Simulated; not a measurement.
**AlClH4O2Si: single points with varied inputs**

How do the results and run time of AlClH4O2Si respond when the settings are drawn wide?

The runs use an electronic-structure code, Gaussian basis; the settings change from run to run.

## Step 1: The relaxed structure

An earlier PBE0-D4 in a triple-zeta def2 set relaxation fixed the geometry.

SMILES `[OH][Al]([Cl])[O][SiH3]`, 9 atoms, charge 0, spin multiplicity 1.

Atoms are counted from 1 here; the program's logs count them from 0.

Bond lengths: O1–Al2 1.680 Å, O1–H6 0.956 Å, Al2–Cl3 2.076 Å, Al2–O4 1.671 Å, O4–Si5 1.629 Å, Si5–H7 1.486 Å, Si5–H8 1.486 Å, Si5–H9 1.486 Å. Angles: Al2–O1–H6 122.8°, O1–Al2–Cl3 117.7°, O1–Al2–O4 122.2°, Cl3–Al2–O4 120.2°, Al2–O4–Si5 162.1°, O4–Si5–H7 109.3°, O4–Si5–H8 109.9°, O4–Si5–H9 110.5°, H7–Si5–H8 109.0°, H7–Si5–H9 109.0°, H8–Si5–H9 109.1°.

Coordinates:

```mol
AlClH4O2Si
  3D, bonds by distance, orders not assigned

  9  8  0  0  0  0  0  0  0  0999 V2000
    2.4718    1.3683   -0.1498 O   0  0
    1.4744    0.1103    0.3456 Al  0  0
    2.3138   -1.3791    1.5240 Cl  0  0
   -0.1396    0.0347   -0.0798 O   0  0
   -1.6870   -0.4572   -0.2083 Si  0  0
    2.1615    2.0918   -0.6921 H   0  0
   -2.5350    0.6929   -0.6162 H   0  0
   -1.7951   -1.5270   -1.2344 H   0  0
   -2.1762   -0.9811    1.0939 H   0  0
  1  2  8  0
  2  3  8  0
  2  4  8  0
  4  5  8  0
  1  6  8  0
  5  7  8  0
  5  8  8  0
  5  9  8  0
M  END
```

## Step 2: B2PLYP/cc-pVDZ

This run has a grid of angular degree 11.

Input file in.yaml:

```yaml
crystal:
  periodic: [false, false, false]
  atoms:
    - {symbol: O, position_ang: [2.471801, 1.368308, -0.149808]}
    - {symbol: Al, position_ang: [1.474385, 0.110279, 0.345635]}
    - {symbol: Cl, position_ang: [2.313785, -1.379095, 1.524011]}
    - {symbol: O, position_ang: [-0.139633, 0.034736, -0.079818]}
    - {symbol: Si, position_ang: [-1.686982, -0.457173, -0.208267]}
    - {symbol: H, position_ang: [2.161480, 2.091812, -0.692148]}
    - {symbol: H, position_ang: [-2.535048, 0.692893, -0.616201]}
    - {symbol: H, position_ang: [-1.795078, -1.527035, -1.234351]}
    - {symbol: H, position_ang: [-2.176210, -0.981123, 1.093948]}
basis:
  gaussian: {orbitals: cc-pVDZ, final_grid: {core_spheres: 5, valence_spheres: 4, degree: 11}}
hamiltonian: {xc: {name: B2PLYP}}
```

Launch:

```console
dft run in.yaml --threads 4 --pin off --events-out ev --progress --plain --max-ram 10444MiB
```

Output:

```text
Functional definition: B2PLYP
  name "B2PLYP"
  cite "Grimme, J. Chem. Phys. 124, 034108 (2006) doi:10.1063/1.2148954"
  cite "Becke, Phys. Rev. A 38, 3098 (1988) doi:10.1103/PhysRevA.38.3098"
  cite "Lee, Yang & Parr, Phys. Rev. B 37, 785 (1988) doi:10.1103/PhysRevB.37.785"
  parameter a = 0.53
  parameter c = 0.27
  exchange = (1 - a)*b88_x + a*exact_x
  correlation = (1 - c)*lyp_c + c*(mp2_os + mp2_ss)
985 factors; integrals over basis functions are off by at most 9.6e-4 eV
mean field evaluation 1: about -31135.0579 eV, gradient 6.2e1 eV
mean field evaluation 2: about -31135.2723 eV, gradient 6.2e1 eV
mean field evaluation 4: about -31141.9580 eV, gradient 3.6e0 eV
mean field evaluation 8: about -31142.0202 eV, gradient 4.7e-1 eV
mean field evaluation 16: about -31142.0207 eV, gradient 2.8e-5 eV
mean field -31142.02073186 eV, -1144.4481530760 hartree, gradient 7.0e-6 eV, S^2 0.000000; 0 other end points of the search recorded, 0 dependent functions left out
17 core orbitals not correlated: weight in the atoms' cores, before any rotation towards them, 1.000 or more for the frozen orbitals, at most 0.000 for the correlated occupied ones
reference -31142.02093549 eV, -1144.4481605593 hartree; 15, 15 occupied and 70, 70 virtual orbitals, 985 factors
second order -21.92343727 eV of doubles, -0.00000000 eV of singles
Total energy: -31147.94026355 eV, -1144.6656918533 hartree
```

Run time: 0.95 s. Hardware: 4 threads of Arm Neoverse V1, shared host.

## Step 3: RPBE/def2-SVPD

Changes to in.yaml since step 2:

```diff
@@ -13,3 +13,4 @@
 basis:
-  gaussian: {orbitals: cc-pVDZ, final_grid: {core_spheres: 5, valence_spheres: 4, degree: 11}}
-hamiltonian: {xc: {name: B2PLYP}}
+  gaussian: {orbitals: def2-SVPD}
+hamiltonian: {xc: {name: RPBE}}
+output: {forces: true}
```

The command is unchanged.

Output:

```text
Functional definition: RPBE
  name "RPBE"
  cite "Hammer, Hansen & Nørskov, Phys. Rev. B 59, 7413 (1999) doi:10.1103/PhysRevB.59.7413"
  cite "Perdew, Burke & Ernzerhof, Phys. Rev. Lett. 77, 3865 (1996) doi:10.1103/PhysRevLett.77.3865"
  parameter kappa = 0.804
  parameter beta = 0.06672455060314922
  exchange = rpbe_x(kappa = kappa, mu = beta*pi^2/3)
  correlation = pbe_c(beta = beta)
1359 factors; their error is unknown
mean field evaluation 1: about -31133.8682 eV, gradient 8.9e1 eV
mean field evaluation 2: about -31040.5722 eV, gradient 2.1e2 eV
mean field evaluation 4: about -31147.3714 eV, gradient 1.7e1 eV
mean field evaluation 8: about -31148.0649 eV, gradient 9.2e-2 eV
mean field evaluation 16: about -31148.0044 eV, gradient 1.8e-5 eV
mean field -31148.00436500 eV, -1144.6680475379 hartree, gradient 1.8e-5 eV, S^2 0.000000; 0 other end points of the search recorded, 0 dependent functions left out
the calculation of the forces begins
reference -31148.00442050 eV, -1144.6680495777 hartree; 32, 32 occupied and 121, 121 virtual orbitals, 1359 factors
Total energy: -31148.00442050 eV, -1144.6680495777 hartree
Atom 0 at     2.471801     1.368308    -0.149808 Å, force     0.950040     0.486911    -0.027342 eV/Å
Atom 1 at     1.474385     0.110279     0.345635 Å, force     0.128599    -0.384784     0.275538 eV/Å
Atom 2 at     2.313785    -1.379095     1.524011 Å, force     0.328734    -0.527608     0.426691 eV/Å
Atom 3 at    -0.139633     0.034736    -0.079818 Å, force     0.439901     0.415980    -0.146728 eV/Å
Atom 4 at    -1.686982    -0.457173    -0.208267 Å, force    -1.335708    -0.406407    -0.121643 eV/Å
Atom 5 at     2.161480     2.091812    -0.692148 Å, force    -0.146312     0.523571    -0.370058 eV/Å
Atom 6 at    -2.535048     0.692893    -0.616201 Å, force    -0.201774     0.263492    -0.097046 eV/Å
Atom 7 at    -1.795078    -1.527035    -1.234351 Å, force    -0.035260    -0.246439    -0.238433 eV/Å
Atom 8 at    -2.176210    -0.981123     1.093948 Å, force    -0.128220    -0.124715     0.299021 eV/Å
Dipole moment:    -0.219111     0.254310    -0.222541 e Å
```

Wall time 1.6 s (4 threads of Arm Neoverse V1, shared host).

Largest force 1.401 eV/Å, dipole 1.93 D.

## Step 4: RPBE/x2c-TZVPPall

Set apart from the defaults: a point charge of 1.00 e beside it, high accuracy.

Changes to in.yaml since step 3:

```diff
@@ -13,4 +13,4 @@
 basis:
-  gaussian: {orbitals: def2-SVPD}
+  gaussian: {orbitals: x2c-TZVPPall, point_charges: [{charge: 1.00, position_ang: [6.930, 0.905, 0.772]}]}
 hamiltonian: {xc: {name: RPBE}}
-output: {forces: true}
+accuracy: high
```

Same command.

Output:

```text
Functional definition: RPBE
  name "RPBE"
  cite "Hammer, Hansen & Nørskov, Phys. Rev. B 59, 7413 (1999) doi:10.1103/PhysRevB.59.7413"
  cite "Perdew, Burke & Ernzerhof, Phys. Rev. Lett. 77, 3865 (1996) doi:10.1103/PhysRevLett.77.3865"
  parameter kappa = 0.804
  parameter beta = 0.06672455060314922
  exchange = rpbe_x(kappa = kappa, mu = beta*pi^2/3)
  correlation = pbe_c(beta = beta)
4090 factors; integrals over basis functions are off by at most 2.8e-8 eV
mean field evaluation 1: about -31218.1819 eV, gradient 9.4e1 eV
mean field evaluation 2: about -31137.7776 eV, gradient 2.1e2 eV
mean field evaluation 4: about -31232.2345 eV, gradient 1.4e1 eV
mean field evaluation 8: about -31232.6642 eV, gradient 6.2e-1 eV
mean field evaluation 16: about -31232.6575 eV, gradient 6.7e-5 eV
mean field -31232.65750550 eV, -1147.7789930714 hartree, gradient 6.8e-8 eV, S^2 0.000000; 0 other end points of the search recorded, 0 dependent functions left out
reference -31232.65751012 eV, -1147.7789932413 hartree; 32, 32 occupied and 212, 212 virtual orbitals, 4090 factors
Total energy: -31232.65751012 eV, -1147.7789932413 hartree
Relativity: scalar
```

Wall time 10 s (4 threads of Arm Neoverse V1, shared host); peak memory 1.3 GiB.

## Step 5: CAM-B3LYP/x2c-TZVPPall

This run has a point charge of 1.00 e beside it, D3(BJ) with three-body dispersion.

Changes to in.yaml since step 4:

```diff
@@ -13,4 +13,3 @@
 basis:
-  gaussian: {orbitals: x2c-TZVPPall, point_charges: [{charge: 1.00, position_ang: [6.930, 0.905, 0.772]}]}
-hamiltonian: {xc: {name: RPBE}}
-accuracy: high
+  gaussian: {orbitals: x2c-TZVPPall, point_charges: [{charge: 1.00, position_ang: [6.840, 0.626, -0.639]}]}
+hamiltonian: {xc: {name: CAM-B3LYP}, dispersion: d3bjatm}
```

Same command.

Output:

```text
Functional definition: CAM-B3LYP
  name "CAM-B3LYP"
  cite "Yanai, Tew & Handy, Chem. Phys. Lett. 393, 51 (2004) doi:10.1016/j.cplett.2004.06.011"
  cite "Iikura, Tsuneda, Yanai & Hirao, J. Chem. Phys. 115, 3540 (2001) doi:10.1063/1.1383587"
  cite "Becke, Phys. Rev. A 38, 3098 (1988) doi:10.1103/PhysRevA.38.3098"
  cite "Lee, Yang & Parr, Phys. Rev. B 37, 785 (1988) doi:10.1103/PhysRevB.37.785"
  cite "Vosko, Wilk & Nusair, Can. J. Phys. 58, 1200 (1980) doi:10.1139/p80-159"
  parameter alpha = 0.19
  parameter beta = 0.46
  parameter omega = 0.33/bohr
  parameter ac = 0.81
  # Exact exchange under (alpha + beta erf(omega r))/r, Becke's under what is left of 1/r.
  exchange = (1 - alpha - beta)*b88_x + beta*b88_x_sr(omega) + alpha*exact_x + beta*exact_x_lr(omega)
  correlation = (1 - ac)*vwn5_c + ac*lyp_c
1423 factors; their error is unknown
323 factors; integrals over basis functions are off by at most 1.5e-5 eV
mean field evaluation 1: about -31225.7097 eV, gradient 7.9e1 eV
mean field evaluation 2: about -31214.8705 eV, gradient 1.1e2 eV
mean field evaluation 4: about -31235.3932 eV, gradient 3.6e0 eV
mean field evaluation 8: about -31235.4100 eV, gradient 4.1e-2 eV
mean field evaluation 16: about -31235.4628 eV, gradient 5.6e-5 eV
mean field -31235.46275894 eV, -1147.8820842341 hartree, gradient 5.6e-5 eV, S^2 0.000000; 0 other end points of the search recorded, 0 dependent functions left out
reference -31235.46290499 eV, -1147.8820896012 hartree; 32, 32 occupied and 212, 212 virtual orbitals, 1423 factors
Total energy: -31235.63483075 eV, -1147.8884077564 hartree
Relativity: scalar
```

Run time: 3.2 s. Hardware: 4 threads of Arm Neoverse V1, shared host; peak memory 0.59 GiB.

## Step 6: SVWN5/def2-mTZVPP

This run has charge -1, multiplicity 2, relativity set to none.

Changes to in.yaml since step 5:

```diff
@@ -13,3 +13,6 @@
 basis:
-  gaussian: {orbitals: x2c-TZVPPall, point_charges: [{charge: 1.00, position_ang: [6.840, 0.626, -0.639]}]}
-hamiltonian: {xc: {name: CAM-B3LYP}, dispersion: d3bjatm}
+  gaussian: {orbitals: def2-mTZVPP}
+total_charge: -1
+magnetization: {spin_polarized: true, initial_magnetization: 1}
+hamiltonian: {xc: {name: SVWN5}, pseudopotentials: {relativity: none}}
+output: {forces: true}
```

The command is unchanged.

Output:

```text
Functional definition: SVWN5
  name "SVWN5"
  cite "Dirac, Proc. Camb. Phil. Soc. 26, 376 (1930) doi:10.1017/S0305004100016108"
  cite "Slater, Phys. Rev. 81, 385 (1951) doi:10.1103/PhysRev.81.385"
  cite "Vosko, Wilk & Nusair, Can. J. Phys. 58, 1200 (1980) doi:10.1139/p80-159"
  exchange = slater_x
  correlation = vwn5_c
1271 factors; their error is unknown
mean field evaluation 1: about -31027.7601 eV, gradient 4.3e1 eV
mean field evaluation 2: about -30990.7448 eV, gradient 1.1e2 eV
mean field evaluation 4: about -31034.0140 eV, gradient 9.8e0 eV
mean field evaluation 8: about -31034.4025 eV, gradient 1.0e-1 eV
mean field evaluation 16: about -31034.3742 eV, gradient 4.9e-4 eV
mean field -31034.37418388 eV, -1140.4922154032 hartree, gradient 2.2e-5 eV, S^2 0.751052; 1 other end points of the search recorded, 0 dependent functions left out
the calculation of the forces begins
reference -31034.37422832 eV, -1140.4922170365 hartree; 33, 32 occupied and 111, 112 virtual orbitals, 1271 factors
Total energy: -31034.37422832 eV, -1140.4922170365 hartree
Atom 0 at     2.471801     1.368308    -0.149808 Å, force     1.343835     0.058299     0.357030 eV/Å
Atom 1 at     1.474385     0.110279     0.345635 Å, force    -0.405811     0.458709    -0.407374 eV/Å
Atom 2 at     2.313785    -1.379095     1.524011 Å, force     0.714186    -1.080822     0.886901 eV/Å
Atom 3 at    -0.139633     0.034736    -0.079818 Å, force    -0.906963     0.013812    -0.292344 eV/Å
Atom 4 at    -1.686982    -0.457173    -0.208267 Å, force     0.451676     0.096652     0.086973 eV/Å
Atom 5 at     2.161480     2.091812    -0.692148 Å, force    -0.482635     0.649751    -0.546388 eV/Å
Atom 6 at    -2.535048     0.692893    -0.616201 Å, force    -0.297883     0.135686    -0.085135 eV/Å
Atom 7 at    -1.795078    -1.527035    -1.234351 Å, force    -0.174099    -0.207512    -0.182482 eV/Å
Atom 8 at    -2.176210    -0.981123     1.093948 Å, force    -0.242307    -0.124576     0.182819 eV/Å
Dipole moment:    -0.118616     0.015274    -0.043890 e Å
```

It took 1.6 s on 4 threads of Arm Neoverse V1, shared host.

Largest force 1.570 eV/Å, ⟨S²⟩ 0.751.

(Part 1 of 2 ends here.)
